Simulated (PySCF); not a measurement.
# From one method to the next for NaSe⁻, part 4 of 4

PySCF 2.14.0; each run moves one setting of the base script, with the edits that it forces. Earlier steps stand in the parts before.

## 6. Bhandhlyp (RKS)

Variant 4 changes functional: none (Hartree–Fock) → bhandhlyp; SCF type: RHF → RKS; step after the SCF: casci → analyze.

input.py reads:

```python
from pyscf import gto, dft

mol = gto.M(
    atom='Na 0 0 0; Se 0 0 2.595',
    basis='crenbl',
    ecp={'Na': 'crenbl', 'Se': 'crenbl'},
    charge=-1,
    spin=0,
    verbose=4,
)
mf = dft.RKS(mol, xc='bhandhlyp')
mf.kernel()
mf.mulliken_pop()
mf.dip_moment()
print('orbital energies (hartree):', mf.mo_energy[..., max(0, mol.nelec[1]-3):mol.nelec[0]+3].round(4))
```

On the command line:

```bash
> OMP_NUM_THREADS=1 python input.py
```

What it wrote:

```text
[... 20 set-up lines left out, the same as in an earlier log ...]
******** <class 'pyscf.dft.rks.RKS'> ********
method = RKS
[... 12 set-up lines left out, the same as in an earlier log ...]
XC library pyscf.dft.libxc version 7.0.0
    S. Lehtola, C. Steigemann, M. J.T. Oliveira, and M. A.L. Marques.,  SoftwareX 7, 1–5 (2018)
XC functionals = bhandhlyp
    A. D. Becke.,  J. Chem. Phys. 98, 1372 (1993)
    Defined through Gaussian implementation.
radial grids:
    Treutler-Ahlrichs [JCP 102, 346 (1995); DOI:10.1063/1.469408] (M4) radial grids
[... 1 set-up line left out, the same as in an earlier log ...]
becke partition: Becke, JCP 88, 2547 (1988); DOI:10.1063/1.454033
pruning grids: <function nwchem_prune>
grids dens level: 3
symmetrized grids: False
atomic radii adjust function: <function treutler_atomic_radii_adjust>
small_rho_cutoff = 0
[... 2 set-up lines left out, the same as in an earlier log ...]
tot grids = 38528
init E= -175.332714836238
  HOMO = -0.340384176945364  LUMO = -0.0950066402875662  gap/eV = 6.67706
cycle= 1 E= -180.89008059401  delta_E= -5.56  |g|= 0.701  |ddm|= 1.85

WARN: HOMO 0.213826769325662 == LUMO 0.213826769325663

cycle= 2 E= -180.330329474164  delta_E= 0.56  |g|= 1.05  |ddm|= 11.3
  HOMO = 0.000606728812183821  LUMO = 0.0889824218931605  gap/eV = 2.40483
cycle= 3 E= -181.048389557806  delta_E= -0.718  |g|= 0.225  |ddm|= 11.1
  HOMO = 0.0609001822786572  LUMO = 0.112078591110224  gap/eV = 1.39264
cycle= 4 E= -181.09405200381  delta_E= -0.0457  |g|= 0.0671  |ddm|= 0.706
  HOMO = 0.0389569197060527  LUMO = 0.12340813010322  gap/eV = 2.29803
cycle= 5 E= -181.095612705599  delta_E= -0.00156  |g|= 0.0456  |ddm|= 0.259
  HOMO = 0.0233732944489284  LUMO = 0.122296687739657  gap/eV = 2.69184
cycle= 6 E= -181.096420796229  delta_E= -0.000808  |g|= 0.0191  |ddm|= 0.111
  HOMO = 0.0154831758532024  LUMO = 0.120741528179078  gap/eV = 2.86423
cycle= 7 E= -181.096587467236  delta_E= -0.000167  |g|= 0.00399  |ddm|= 0.0623
  HOMO = 0.0138316292711969  LUMO = 0.120295176805502  gap/eV = 2.89702
cycle= 8 E= -181.096593966306  delta_E= -6.5e-06  |g|= 0.000356  |ddm|= 0.0128
  HOMO = 0.013948529952512  LUMO = 0.120376868760489  gap/eV = 2.89606
cycle= 9 E= -181.096594036047  delta_E= -6.97e-08  |g|= 6.27e-05  |ddm|= 0.00121
  HOMO = 0.0139329313547154  LUMO = 0.120359267908602  gap/eV = 2.89601
cycle= 10 E= -181.096594038471  delta_E= -2.42e-09  |g|= 6.69e-06  |ddm|= 0.000178
  HOMO = 0.0139325764781291  LUMO = 0.120355991694792  gap/eV = 2.89593
cycle= 11 E= -181.096594038519  delta_E= -4.74e-11  |g|= 9.67e-07  |ddm|= 2.82e-05
  HOMO = 0.0139319532402396  LUMO = 0.120355947894445  gap/eV = 2.89594
Extra cycle  E= -181.096594038519  delta_E= -3.98e-13  |g|= 7.97e-07  |ddm|= 6.4e-06
converged SCF energy = -181.096594038519
 ** Mulliken pop  **
pop of  0 Na 2s          -0.07884
pop of  0 Na 3s           1.18401
pop of  0 Na 4s           0.90596
pop of  0 Na 5s          -0.02788
pop of  0 Na 6s           0.41571
pop of  0 Na 7s           0.44548
pop of  0 Na 2px          0.05468
pop of  0 Na 2py          0.05468
pop of  0 Na 2pz          0.05472
pop of  0 Na 3px          0.49246
pop of  0 Na 3py          0.49246
pop of  0 Na 3pz          0.49253
pop of  0 Na 4px          0.96781
pop of  0 Na 4py          0.96781
pop of  0 Na 4pz          0.96843
pop of  0 Na 5px          0.48574
pop of  0 Na 5py          0.48574
pop of  0 Na 5pz          0.48242
pop of  1 Se 4s          -0.29580
pop of  1 Se 5s           1.26287
pop of  1 Se 6s           1.02365
pop of  1 Se 4px         -0.02376
pop of  1 Se 4py         -0.02376
pop of  1 Se 4pz         -0.01455
pop of  1 Se 5px          0.77941
pop of  1 Se 5py          0.77941
pop of  1 Se 5pz          0.48608
pop of  1 Se 6px          1.24365
pop of  1 Se 6py          1.24365
pop of  1 Se 6pz          0.69532
pop of  1 Se 3dxy         0.03411
pop of  1 Se 3dyz         0.03404
pop of  1 Se 3dz^2        0.03401
pop of  1 Se 3dxz         0.03404
pop of  1 Se 3dx2-y2      0.03411
pop of  1 Se 4dxy         0.38830
pop of  1 Se 4dyz         0.38759
pop of  1 Se 4dz^2        0.38729
pop of  1 Se 4dxz         0.38759
pop of  1 Se 4dx2-y2      0.38830
pop of  1 Se 5dxy         0.98518
pop of  1 Se 5dyz         0.98405
pop of  1 Se 5dz^2        0.98353
pop of  1 Se 5dxz         0.98405
pop of  1 Se 5dx2-y2      0.98518
pop of  1 Se 6dxy         0.59241
pop of  1 Se 6dyz         0.59432
pop of  1 Se 6dz^2        0.59504
pop of  1 Se 6dxz         0.59432
pop of  1 Se 6dx2-y2      0.59241
 ** Mulliken atomic charges  **
charge of    0Na =      0.15605
charge of    1Se =     -1.15605

WARN: System has nonzero charge -1; the dipole moment is origin-dependent.
Location of origin: [0. 0. 0.]

Dipole moment(X, Y, Z, Debye): -0.00000,  0.00000, -14.42254
orbital energies (hartree): [-0.0064  0.0139  0.0139  0.1204  0.2493  0.6956]
```

It took 1.9 s on 1 thread of Arm Neoverse V1, shared host.

This run: E(SCF) = -181.096594 Eh, 11 cycles.

## 7. Side by side

The summary covers parts 1 to 4.

```csv
run,E(SCF) (hartree),from base (eV),cycles,gap (eV),after the SCF
base,-178.849911,0,10,5.38,CASCI correlation -0.733 eV
ROHF,-178.849911,0.0000,10,n/a,CASCI correlation -0.733 eV
TDA,-178.849911,0.0000,10,5.38,lowest root found 0.55 eV
active space 8 electrons in 7 orbitals,-178.849911,0.0000,10,5.38,CASCI correlation -0.819 eV
bhandhlyp (RKS),-181.096594,not comparable,11,2.90,n/a
```

Wall time on 1 thread of Arm Neoverse V1, shared host, start-up included: base 1.2 s; ROHF 1.2 s; TDA 1.3 s; active space 8 electrons in 7 orbitals 1.2 s; bhandhlyp (RKS) 1.9 s.

**Reading.** No change of the SCF energy comes from ROHF. Total energies of different functionals can't be compared with each other; differences within one functional can.
